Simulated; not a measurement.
# AgBr: stress in a strained cell, part 2 of 2

Aim: deform AgBr (equal xx and yy strain of -3 %) and compute stress, forces and field gradients with LAPW, PAW and all-electron datasets made for the crystal.

DFT PBE; a database cell (COD). «Crystal datasets» are all-electron PAW datasets made for this crystal. The steps go on from the part before.

**5. Datasets made for this crystal**

input.yaml reads:

```yaml
crystal:
  lattice:
    - [0.0, 2.7994685, 2.88605]
    - [2.7994685, 0.0, 2.88605]
    - [2.7994685, 2.7994685, 0.0]
  atoms:
    - { symbol: Ag, position: [0.5, 0.5, 0.5] }
    - { symbol: Br, position: [0.0, 0.0, 0.0] }
kpoints:
  mp_grid: { grid: [7, 7, 7] }
scf:
  occupations: { method: fermi_dirac, width: 0.03 }
hamiltonian:
  xc: pbe
  pseudopotentials: { kind: all_electron, datasets: crystal }
output:
  forces: true
  stress: true
  eigenvalues: true
  efg: { contact_densities: true }
```

Run with:

```
$ dft run input.yaml --threads 1 --pin off --max-ram 3072MiB --backend cpu --events-out ev --progress --plain --runs-dir out
```

Output:

```text
hamiltonian.pseudopotentials.datasets: crystal makes datasets for this crystal and solves the spheres of its atoms anew in each pass: cutoff 260.0 eV, the density's 1040.0 eV; for an error of 0.50 meV an atom under PBE, 1.0 meV for the cell; an energy difference from a run of another recipe may be off by several times the error for the cell, under r2SCAN by more, where some 0.1 meV an atom stays at smaller errors; Br in spheres of 1.376 Å, 7 of its electrons in bands; Ag in spheres of 1.376 Å, 11 of its electrons in bands, 8 on its site; only band paths and densities of states list, in semicore columns, the levels of the semicore shells that are solved separately: 4s of Ag, 4p of Ag
Ag: output.efg is read without spin–orbit coupling, which moves field gradients at and beside such atoms by some per cent and up to a factor of two; PAW files take it under magnetization.noncollinear and magnetization.spin_orbit
Engine: dft
Pseudopotentials: kind: all_electron
Pseudopotential: Ag, paw, valence charge 19, recommended cutoff 260 eV (normal), Koelling and Harmon's equation, gaussian nucleus
Pseudopotential: Br, paw, valence charge 7, recommended cutoff 260 eV (normal), Koelling and Harmon's equation, gaussian nucleus
Functional definition: PBE
  parameter kappa = 0.804
  parameter beta = 0.06672455060314922
  exchange = pbe_x(kappa = kappa, mu = beta*pi^2/3)
  correlation = pbe_c(beta = beta)
Crystal: 2 atoms, lattice volume = 45.236 Å³
Basis set: ecut = 260 eV, 427 PW (Γ), exchange–correlation on 48×48×48 points (8 copies of the dense FFT grid, shifted against one another)
Bands: 13, of which v1, the nominal top of the filled ones, is band 9 counted from 1 (8 counted from 0)
Symmetry: 16 space group operations
Space group: I4/mmm (ITA 139), of the structure as read, at distance tolerance 3.6e-5 Å
k-points: 40 of 343
Non-local potential: Ag, projectors of the file, l = 0: 1, l = 1: 1, l = 2: 2
Non-local potential: Br, projectors of the file, l = 0: 2, l = 1: 1
PAW form: soft (Blöchl's): semilocal exchange-correlation on the pseudo side does not see the compensation charge
PAW one-centre angular grid: Ag, 590 points (default); XC on its mesh's 1875 points in the sphere
PAW one-centre angular grid: Br, 110 points (default); XC on its mesh's 1905 points in the sphere
Initial density: superposition of atomic densities (neutral atoms: chi_scale 0, normalization atom)
Initial wavefunctions: pseudopotential atomic-orbital guess
Functional: x = pbe(κ = 0.804, μ = 0.2195149727645171), c = pbe(β = 0.06672455060314922)
iter 1 solved again at ethr=1.68e-3 eV; its pass at ethr=1.00e-1 eV (dr2=3.03e-1 eV) is discarded
SCF iter   1: F=—  HF=-215582.139122 eV  |F-HF|=—  |Δ(HF+E_count)|=         —  Δρ=1.86e-2  dr2=3.46e-1  ethr=1.68e-3  ⟨swp⟩=3.2  Hψ=2906  notcnv=0
preconditioner: auto → none  [insulator: Δε(μ)=0.532 eV  Ē_g=10.609 eV  σ=0.030 eV  W_gap=1.00  n_scr=14 (ndim 8)  ℏωp=23.4 eV  f_vac=0.000  D(μ)=0.00/eV (n_scr^D=0)  ε∞_Penn≈5.9]
SCF iter   2: F=—  HF=-215582.032529 eV  |F-HF|=—  |Δ(HF+E_count)|=   1.07e-1  Δρ=1.09e-2  dr2=4.14e-2  ethr=1.68e-3  ⟨swp⟩=3.0  Hψ=1453  notcnv=0
SCF iter   3: F=—  HF=-215582.018930 eV  |F-HF|=—  |Δ(HF+E_count)|=   1.36e-2  Δρ=3.15e-3  dr2=4.46e-3  ethr=2.30e-4  ⟨swp⟩=3.0  Hψ=1459  notcnv=0
SCF iter   4: F=—  HF=-215582.019167 eV  |F-HF|=—  |Δ(HF+E_count)|=   2.37e-4  Δρ=1.69e-3  dr2=1.02e-3  ethr=2.48e-5  ⟨swp⟩=3.0  Hψ=1254  notcnv=0
iter 5 solved again at ethr=3.62e-7 eV; its pass at ethr=5.64e-6 eV (dr2=6.52e-5 eV) is discarded
SCF iter   5: F=—  HF=-215582.019876 eV  |F-HF|=—  |Δ(HF+E_count)|=   7.09e-4  Δρ=4.24e-4  dr2=6.45e-5  ethr=3.62e-7  ⟨swp⟩=2.0  Hψ=1971  notcnv=0
SCF iter   6: F=—  HF=-215582.019883 eV  |F-HF|=—  |Δ(HF+E_count)|=   6.46e-6  Δρ=1.52e-4  dr2=8.23e-6  ethr=3.59e-7  ⟨swp⟩=2.0  Hψ=881  notcnv=0
SCF iter   7: F=—  HF=-215582.019885 eV  |F-HF|=—  |Δ(HF+E_count)|=   2.11e-6  Δρ=1.51e-5  dr2=6.61e-8  ethr=4.57e-8  ⟨swp⟩=3.0  Hψ=1007  notcnv=0
SCF iter   8: F=-215582.019885 eV  HF=-215582.019885 eV  |F-HF|=3.35e-9  |Δ(HF+E_count)|=   6.52e-8  Δρ=2.80e-6  dr2=3.30e-9  ethr=3.67e-10  ⟨swp⟩=3.0  Hψ=1168  notcnv=0
SCF 1 converged in 8 iterations: F = -215582.019889 eV  dr2 = 3.30e-9
  Residual-converged pass: ⟨swp⟩=3.0  Hψ=1111  notcnv=0  max |occ|·‖R‖ = 5.3e-6 eV (tolerance 5.3e-6 eV)  dr2=3.12e-9  dr2_onsite=2.02e-9  max |Δocc| = 1.2e-14
SCF converged after 8 iterations
Free energy (F): -215582.019889 eV
Harris-Foulkes:  -215582.019889 eV  (|F-HF|=3.35e-9)
Internal energy: -215582.019889 eV  (E = F + TS)
E sigma→0 (E₀):  -215582.019889 eV
Entropy (-TS):   -0.000000 eV (-0.000 meV/atom)
Past the cutoff: the bands carry plane waves up to 1.75 times it, of which those up to 1.5 times it add -0.000166 eV an atom, each by itself; the spheres take 0.000233 eV an atom off the energy for waves past 1.75 times it
By the cutoff:   a pressure is off by up to 0.006 GPa (1.2 times the spheres' own share and the shells' term, over an atom's volume, and 0.004 GPa: a bound that held against runs at twice the plane waves)
Past the cutoffs: a stress includes 0.0011 GPa for waves and charges beyond them, in addition to the slope of what the spheres take
In the spheres:  the bands' charges fall short by 6.9e-7 e at most (sound up to 1e-3), those of shells solved beside the bands by 3.1e-7 e (sound up to 5e-4)
Fermi energy:    11.308568 eV
--- Per-component energies (eV) ---
  The terms above E_closure are by the made datasets' own strengths, without shells solved beside the bands.
--- Forces (eV/Å), atoms counted from 1 ---
  atom   1  Ag     0.00000000     0.00000000     0.00000000
  atom   2  Br    -0.00000000     0.00000000     0.00000000
  max |Σ_I F_I| component: 2.37e-29 eV/Å
--- Stress (GPa, compression-positive) ---
        5.488458       0.000000       0.000000
        0.000000       5.488458       0.000000
        0.000000      -0.000000       3.889518
  P = ⅓ Tr σ = 4.9555 GPa (49.555 kbar)
  It holds what live shells' own plane waves past their cutoff add
--- PAW observables at the nuclei: V_zz in 10²¹ V/m², potentials from the cell's mean, atoms counted from 1 ---
  atom   1  Ag V_zz =    +1.545339   η = 0.0000   by run symmetry: allowed
            electrostatic potential = -7476.912422 V   contact ρ = 948358.684359 e/Å³
  atom   2  Br V_zz =    -2.983985   η = 0.0000   by run symmetry: allowed
            electrostatic potential = -4910.576202 V   contact ρ = 293321.563197 e/Å³
--- Band table (eV; the first three rows and the last of 40) ---
  k-point 0: bands = ["-4.4679", "7.8652", "7.9082", "7.9279", "7.9438", "7.9438", "8.7827", "8.7827", "8.8875", "11.5964", "20.7753"]
  k-point 1: bands = ["-4.3787", "7.3669", "7.3688", "7.4535", "7.9640", "7.9984", "8.4439", "9.4343", "9.4388", "12.6784", "19.2109"]
  k-point 2: bands = ["-4.1660", "6.1581", "6.7626", "6.8559", "8.1170", "8.1309", "8.4793", "10.2246", "10.3322", "14.1538", "17.8046"]
  k-point 39: bands = ["-3.9359", "6.3674", "6.9909", "7.2130", "7.9551", "8.3623", "8.4495", "8.6932", "8.9281", "13.0578", "18.0240"]
```

Run time: 3.8 s. Hardware: 1 thread of Intel Xeon 6975P-C (Granite Rapids), shared host; peak memory 0.49 GiB.

In short: pressure 4.96 GPa; gap on the k mesh 0.66 eV (an odd mesh misses the zone boundary); Vzz Ag1 1.55 (η = 0.00), Br2 -2.98 (η = 0.00) (10²¹ V/m²).

**6. Stress and forces compared**

Stress (GPa, compression positive):

```tsv
method	xx	yy	zz	yz	xz	xy
LAPW	5.49	5.49	3.89	0.00	0.00	0.00
PAW	5.49	5.49	3.89	0.00	0.00	0.00
crystal datasets	5.49	5.49	3.89	0.00	0.00	0.00
```

| method | pressure (GPa) | gap on the k mesh (eV) | Vzz Ag1 (10²¹ V/m²) | Vzz Br2 (10²¹ V/m²) | SCF cycles, all passes |
| --- | --- | --- | --- | --- | --- |
| LAPW | 4.95 | 0.66 | – | – | 7 |
| PAW | 4.96 | 0.66 | 1.55 | -3.01 | 6 |
| crystal datasets | 4.96 | 0.66 | 1.55 | -2.98 | 8 |

**7. Results**

This closing draws on all 2 parts.

```
                                 quantity                                           value
                                 pressure  LAPW 4.95, PAW 4.96, crystal datasets 4.96 GPa
largest shear or deviatoric stress (LAPW)                                        1.07 GPa
```

In words: The largest part of the stress beyond the pressure is 1.07 GPa in size, in the zz component; the atoms are carried along and not relaxed. No run of the undeformed cell stands beside it, so the pressure holds what the given cell had before the change. PAW: stress within 0.01 GPa of LAPW. Crystal datasets: stress within 0.01 GPa of LAPW.
